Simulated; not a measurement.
**Cu2Te (P6/mmm): all-electron LAPW single point in Python**

Aim: an all-electron LAPW single point, for Cu2Te (P6/mmm), run from a script.

All numbers are computed with an electronic-structure code, driven from Python. Level of theory: DFT PBEsol, all-electron LAPW.

**1. The structure**

Symmetry: P6/mmm, No. 191, hexagonal system. Conventional cell: a = 4.304 Å, b = 4.304 Å, c = 8.523 Å, α = 90.00°, β = 90.00°, γ = 120.00°. Cu (site symmetry 3m) has 4 Cu at 2.48 to 2.59 Å and 3 Te at 2.67 Å in its first shell of neighbours. Te (site symmetry 6mm) is surrounded by 6 Cu at 2.67 Å.

The script holds or builds the structure itself.

**2. Script**

The input, cu2te.py:

```python
# -*- coding: utf-8 -*-
'''Cu2Te with all its electrons on LAPW.'''

from collections import Counter
import logging
import sys

import dft as az
from ase import Atoms
from pymatgen.core import Structure

logging.basicConfig(stream=sys.stdout, format='[%(levelname)s] %(message)s')
logger = logging.getLogger('cu2te')
logger.setLevel(logging.INFO)

FUNCTIONAL = 'pbesol'
KGRID = (7, 7, 3)


def main():
    atoms = Atoms(
        ['Cu', 'Cu', 'Cu', 'Cu', 'Te', 'Te'],
        scaled_positions=[
            (2 / 3, 1 / 3, 0.15195),
            (1 / 3, 2 / 3, 0.15195),
            (1 / 3, 2 / 3, 0.84805),
            (2 / 3, 1 / 3, 0.84805),
            (0.0, 0.0, 0.26619),
            (0.0, 0.0, 0.73381),
        ],
        cell=[
            (4.30401, 0.0, 0.0),
            (-2.15201, 3.72739, 0.0),
            (0.0, 0.0, 8.52348),
        ],
        pbc=True,
    )
    cell = az.Crystal.from_ase(atoms)

    base = (
        cell.calculation()
        .functional(FUNCTIONAL)
        .occupations(az.OccupationsMethod.GAUSSIAN)
        .kpoints(*KGRID, center='gamma')
        .pseudopotentials('all_electron', lapw=True)
    )
    out = base.run(threads=1)
    rep = out.report

    for key in ('converged', 'n_iterations', 'n_electrons', 'n_kpoints', 'n_pw', 'n_symmetry_ops', 'free_energy_ev', 'fermi_energy_ev'):
        logger.info(f'{key:18s} {rep[key]}')

    final = Structure(out.lattice.cell_ang, [s.symbol for s in out.lattice.sites], [s.position_frac for s in out.lattice.sites])
    # first shell of each atom, within 15 % of its shortest distance
    shortest = {}
    for site, neighbours in zip(final, final.get_all_neighbors(5.0)):
        for other in neighbours:
            pair = '-'.join(sorted((site.specie.symbol, other.specie.symbol)))
            shortest[pair] = min(shortest.get(pair, 9e9), other.nn_distance)
    for pair, distance in sorted(shortest.items(), key=lambda item: item[1]):
        logger.info(f'shortest {pair:6s} {distance:.4f} A')

    errors = rep['lapw_basis_errors']
    logger.info(f'estimated basis error {1000 * errors["total_ev_per_atom"]:.3f} meV/atom, target {1000 * errors["basis_error_target_ev_per_atom"]:.3f}')
    for sphere in errors['spheres']:
        logger.info(f'  {sphere["species"]:2s} muffin-tin radius {sphere["muffin_tin_radius_ang"]:.3f} A, core shells {sphere["core_shells"]}')


if __name__ == '__main__':
    main()
```

**3. The run**

Launch:

```console
python cu2te.py
```

Output:

```text
[INFO] converged          True
[INFO] n_iterations       10
[INFO] n_electrons        124.0
[INFO] n_kpoints          16
[INFO] n_pw               2163
[INFO] n_symmetry_ops     24
[INFO] free_energy_ev     -549602.543139389
[INFO] fermi_energy_ev    10.396184426065723
[INFO] shortest Cu-Cu  2.4849 A
[INFO] shortest Cu-Te  2.6689 A
[INFO] shortest Te-Te  3.9857 A
[INFO] estimated basis error 0.096 meV/atom, target 0.250
[INFO]   Cu muffin-tin radius 1.242 A, core shells 3
[INFO]   Te muffin-tin radius 1.279 A, core shells 6
```

It took 37 s on 1 thread of Intel Xeon 6975P-C (Granite Rapids), shared host; peak memory 0.79 GiB.

**4. The run's own record**

From the engine's report, whether the script printed it or not:

```
                                                                  item          value
                                                     SCF cycles in all             10
                                                       k-points solved             16
                                                           plane waves           2163
                                                                 bands             75
                                                     valence electrons            124
                                                      free energy (eV)  -549602.54314
                                                      Fermi level (eV)         10.396
lowest empty less highest filled level on the mesh, by band count (eV)         -0.747
```

**5. The same input on the command line**

The engine's input of that run, saved to a file, gives the whole log.

The input, input.yaml:

```yaml
crystal:
  lattice:
    - [4.30401, 0.0, 0.0]
    - [-2.15201, 3.72739, 0.0]
    - [0.0, 0.0, 8.52348]
  atoms:
    - { symbol: Cu, position: [0.6666666666667, 0.3333333333333, 0.15195] }
    - { symbol: Cu, position: [0.3333333333333, 0.6666666666667, 0.15195] }
    - { symbol: Cu, position: [0.3333333333333, 0.6666666666667, 0.84805] }
    - { symbol: Cu, position: [0.6666666666667, 0.3333333333333, 0.84805] }
    - { symbol: Te, position: [0.0, 0.0, 0.26619] }
    - { symbol: Te, position: [0.0, 0.0, 0.73381] }
kpoints:
  mp_grid: { grid: [7, 7, 3], shift: [0.0, 0.0, 0.0] }
hamiltonian:
  xc: pbesol
  pseudopotentials: { kind: all_electron, lapw: {} }
scf:
  occupations: { method: gaussian }
```

Launch:

```console
dft run input.yaml --threads 1 --pin off --max-ram 3072MiB --backend cpu --events-out ev --progress --plain --runs-dir out
```

Output, cut to the lines that bear on the results:

```text
Warning: RAYON_NUM_THREADS=1 ignored (pool sized by the plan → 1); use --threads N
LAPW: plane waves up to 9.768 Å⁻¹, error target 2.5e-4 eV per atom; small_component_spin mean_spin; Cu in spheres of 1.242 Å, 19 of its electrons in bands, Dirac shells []; Te in spheres of 1.279 Å, 24 of its electrons in bands, Dirac shells [] (how accurate: [...]
Pseudopotentials: kind: all_electron
Pseudopotential: Cu, LAPW, valence charge 19, lapw/all_electron/scalar/gaussian/Cu, Koelling and Harmon's equation, gaussian nucleus
Pseudopotential: Te, LAPW, valence charge 24, lapw/all_electron/scalar/gaussian/Te, Koelling and Harmon's equation, gaussian nucleus
Functional definition: PBEsol
[...]
Crystal: 6 atoms, lattice volume = 136.740 Å³
Basis set: ecut = 363.559070080577 eV, 2163 PW (Γ), exchange–correlation at level 2
Bands: 75, of which v1, the nominal top of the filled ones, is band 62 counted from 1 (61 counted from 0)
Symmetry: 24 space group operations
Space group: P6/mmm (ITA 191), of the structure as read, at distance tolerance 5.2e-5 Å
k-points: 16 of 147
[...]
SCF iter   1: F=—  HF=-549605.601714 eV  |F-HF|=—  |Δ(HF+E_count)|=         —  Δρ=3.63e-2  dr2=2.00e0  ethr=1.61e-3  ⟨swp⟩=2.1  Hψ=7852  notcnv=0
[...]
the basis was enlarged: its passes take 1.5 MiB over the memory plan, 1 of 1 planned eigensolver slots
[...]
SCF iter  10: F=-549602.543139 eV  HF=-549602.543139 eV  |F-HF|=2.68e-9  |Δ(HF+E_count)|=   5.58e-8  Δρ=1.25e-6  dr2=2.82e-9  ethr=1.17e-10  ⟨swp⟩=2.3  Hψ=3338  notcnv=0
[...]
SCF converged after 10 iterations
Free energy (F): -549602.543139 eV
[...]
E sigma→0 (E₀):  -549602.535741 eV
Entropy (-TS):   -0.014796 eV (-2.466 meV/atom)
Fermi energy:    10.396184 eV
[...]
```

Run time: 33 s. Hardware: 1 thread of Intel Xeon 6975P-C (Granite Rapids), shared host; peak memory 0.72 GiB.

Script and command line differ by 0.000 meV in the energy.

**6. Summary of results**

| quantity | value |
| --- | --- |
| free energy | -549602.5431 eV (-91600.4239 eV/atom) |
| gap on the mesh | none |

In words: Filled and empty levels meet on the mesh: no gap at this level. Notes:
- All-electron totals depend on functional, relativistic treatment and basis; only differences at equal settings carry meaning.
- For a metal this k-point mesh is coarse: on a finer one energies can move by several to tens of meV an atom and pressures by half a GPa or more, differences at one mesh by less.
- An absolute Fermi energy rests on an arbitrary zero of the periodic potential and has no direct meaning.
- This cell is a computed structure, which may not be the phase found in nature.
